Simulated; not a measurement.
# C₄H₁₁ClFGaSi: single points with varied inputs, part 2 of 2

Gaussian basis; the settings change from run to run. Earlier steps stand in the parts before.

## (9) CCSD(T)/cc-pVTZ-DK

This run has a grid of angular degree 11, finite nuclei.

Input file in.yaml:

```yaml
crystal:
  periodic: [false, false, false]
  atoms:
    - {symbol: C, position_ang: [-0.452815, -2.263855, -0.111064]}
    - {symbol: Si, position_ang: [-0.031546, -0.459796, 0.152186]}
    - {symbol: C, position_ang: [1.794742, -0.174372, -0.167078]}
    - {symbol: C, position_ang: [-0.464459, 0.070834, 1.892055]}
    - {symbol: C, position_ang: [-1.023783, 0.591908, -1.062677]}
    - {symbol: Ga, position_ang: [-0.287764, 2.371301, -1.205632]}
    - {symbol: F, position_ang: [0.603202, 2.906207, -2.615750]}
    - {symbol: Cl, position_ang: [-0.337290, 3.875366, 0.313220]}
    - {symbol: H, position_ang: [0.093423, -2.898033, 0.592680]}
    - {symbol: H, position_ang: [-1.520882, -2.444091, 0.036015]}
    - {symbol: H, position_ang: [-0.194110, -2.587030, -1.122762]}
    - {symbol: H, position_ang: [2.095337, 0.852394, 0.068952]}
    - {symbol: H, position_ang: [2.056418, -0.367211, -1.211164]}
    - {symbol: H, position_ang: [2.406734, -0.833305, 0.454822]}
    - {symbol: H, position_ang: [-1.522727, -0.102244, 2.105361]}
    - {symbol: H, position_ang: [-0.263071, 1.134214, 2.047720]}
    - {symbol: H, position_ang: [0.119025, -0.491162, 2.626264]}
    - {symbol: H, position_ang: [-1.007741, 0.152837, -2.063937]}
    - {symbol: H, position_ang: [-2.062692, 0.666038, -0.729192]}
basis:
  gaussian: {orbitals: cc-pVTZ-DK, final_grid: {core_spheres: 5, valence_spheres: 4, degree: 11}, nuclear_model: gaussian}
hamiltonian: {xc: {name: HF}}
correlation: {method: ccsd_t}
```

On the command line:

```console
$ dft run in.yaml --threads 4 --pin off --events-out ev --progress --plain --max-ram 66560MiB --backend cuda --devices 0, --max-vram 37GiB
```

Standard output (excerpt; [...] marks lines left out):

```text
Functional definition: HF
  name "HF"
  cite "Fock, Z. Phys. 61, 126 (1930) doi:10.1007/BF01340294"
  parent pbe
[...]
2377 factors; integrals over basis functions are off by at most 1.2e-3 eV
[...]
mean field -80284.09567410 eV, -2950.3860975086 hartree, gradient 1.4e-6 eV, S^2 0.000000; 0 other end points of the search recorded, 0 dependent functions left out
24 core orbitals not correlated: weight in the atoms' cores, before any rotation towards them, 1.000 or more for the frozen orbitals, at most 0.000 for the correlated occupied ones
reference -80284.09567410 eV, -2950.3860975086 hartree; 29, 29 occupied and 362, 362 virtual orbitals, 2377 factors
second order -39.10113968 eV of doubles, -0.00000000 eV of singles
cycle   1  -39.91719347 eV  change   -8.2e-1 eV  update   1.4e-1
[...]
cycle   9  -41.01721641 eV  change   -3.1e-5 eV  update   2.8e-5
perturbative correction -1.67969309 eV, -0.0617275824 hartree
Total energy: -80326.79258360 eV, -2951.9551799916 hartree
Relativity: scalar
```

Run time: 32 s. Hardware: 1 × H100 (card shared with other runs) with 4 threads of AMD EPYC 7R13, shared host.

T1 0.011.

## (10) r2SCANh/aug-cc-pVTZ

This run has charge +1, multiplicity 2, a point charge of -1.00 e beside it.

in.yaml: that of step 9 with these lines changed.

```diff
@@ -23,4 +23,6 @@
 basis:
-  gaussian: {orbitals: cc-pVTZ-DK, final_grid: {core_spheres: 5, valence_spheres: 4, degree: 11}, nuclear_model: gaussian}
-hamiltonian: {xc: {name: HF}}
-correlation: {method: ccsd_t}
+  gaussian: {orbitals: aug-cc-pVTZ, point_charges: [{charge: -1.00, position_ang: [5.977, -0.364, 0.906]}]}
+total_charge: 1
+magnetization: {spin_polarized: true, initial_magnetization: 1}
+hamiltonian: {xc: {name: r2SCANh}}
+output: {forces: true}
```

Launched as before.

Standard output (excerpt; [...] marks lines left out):

```text
Functional definition: r2SCANh
  name "r2SCANh"
  cite "Bursch, Neugebauer, Ehlert & Grimme, J. Chem. Phys. 156, 134105 (2022) doi:10.1063/5.0086040"
  cite "Furness, Kaplan, Ning, Perdew & Sun, J. Phys. Chem. Lett. 11, 8208 (2020) doi:10.1021/acs.jpclett.0c02405"
  cite "Furness, Kaplan, Ning, Perdew & Sun, J. Phys. Chem. Lett. 11, 9248 (2020) doi:10.1021/acs.jpclett.0c03077"
  parent r2scan
[...]
2834 factors; their error is unknown
[...]
mean field -79818.33600536 eV, -2933.2697453855 hartree, gradient 2.5e-5 eV, S^2 0.756416; 10 other end points of the search recorded, 0 dependent functions left out
[...]
reference -79818.33603242 eV, -2933.2697463802 hartree; 53, 52 occupied and 589, 590 virtual orbitals, 2834 factors
Total energy: -79818.33603242 eV, -2933.2697463802 hartree
Atom 0 at    -0.452815    -2.263855    -0.111064 Å, force     0.012802    -1.505259    -0.929001 eV/Å
[...]
Atom 9 at    -1.520882    -2.444091     0.036015 Å, force    -0.016953     0.497967     0.022479 eV/Å
Atom 10 at    -0.194110    -2.587030    -1.122762 Å, force    -0.000112     0.050226     0.122770 eV/Å
Atom 11 at     2.095337     0.852394     0.068952 Å, force    -0.381044     0.035043     0.243735 eV/Å
Atom 12 at     2.056418    -0.367211    -1.211164 Å, force    -0.338110    -0.155555    -0.024388 eV/Å
Atom 13 at     2.406734    -0.833305     0.454822 Å, force    -0.066864     0.007740     0.075293 eV/Å
Atom 14 at    -1.522727    -0.102244     2.105361 Å, force    -0.011189     0.022461    -0.159860 eV/Å
Atom 15 at    -0.263071     1.134214     2.047720 Å, force    -0.025806    -0.080071     0.086148 eV/Å
Atom 16 at     0.119025    -0.491162     2.626264 Å, force     0.048883     0.078486    -0.130936 eV/Å
Atom 17 at    -1.007741     0.152837    -2.063937 Å, force     0.023290     0.189993    -0.041328 eV/Å
Atom 18 at    -2.062692     0.666038    -0.729192 Å, force     0.036292     0.369174    -0.052503 eV/Å
Dipole moment:     0.223423    -1.712778     0.510058 e Å
```

Wall time 51 s (1 × H100 (card shared with other runs) with 4 threads of AMD EPYC 7R13, shared host); peak host memory 1.6 GiB.

Largest force 1.900 eV/Å, ⟨S²⟩ 0.756.

## (11) The runs in one table

| level | charge | multiplicity | geometry | functions | energy (eV) | time |
| --- | --- | --- | --- | --- | --- | --- |
| B3LYP/def2-TZVP | 0 | 3 | relaxed | 343 | -79828.381 | 16 s |
| wB97X-V/def2-mTZVPP | 0 | 1 | relaxed | 245 | -79820.374 | 17 s |
| wB97X-V/aug-cc-pVTZ | 0 | 1 | relaxed | 642 | -79822.066 | 9.5 s |
| RPBE/def2-SVPD | 0 | 1 | shaken | 280 | -79804.451 | 6 s |
| LC-wPBE/def2-TZVPP | 0 | 1 | relaxed | 441 | -79814.260 | 7.5 s |
| PBE-QIDH/ANO-RCC-VTZP | 0 | 1 | relaxed, point charge | 415 | -80372.883 | 38 s |
| wB97X/def2-SVP | 1 | 2 | shaken | 193 | -79784.076 | 37 s |
| CCSD(T)/cc-pVTZ-DK | 0 | 1 | relaxed | 415 | -80326.793 | 32 s |
| r2SCANh/aug-cc-pVTZ | 1 | 2 | relaxed, point charge | 642 | -79818.336 | 51 s |

## (12) What came out

What follows sums up all 2 parts.

```
                                         quantity                      value
                                             runs                          9
                                         quickest        RPBE/def2-SVPD, 6 s
                                          slowest  r2SCANh/aug-cc-pVTZ, 51 s
spread of total energies, same state and geometry                   512.5 eV
```

**Reading.** Run time spans a factor of 8, from RPBE/def2-SVPD to r2SCANh/aug-cc-pVTZ. The jobs differ in tasks and options as well as level. Total energies at one charge and spin differ by 513 eV between levels, so only differences within one level mean anything. Some of these runs are scalar-relativistic and others not, which shifts the totals of all-electron atoms past neon by eV; core potentials, where a basis has them, take the core out of the total altogether. At the PBE0-D4/def2-TZVP geometry and in the same state, runs without warnings or point charges leave forces up to 0.17 eV/Å (wB97X-V/def2-mTZVPP).
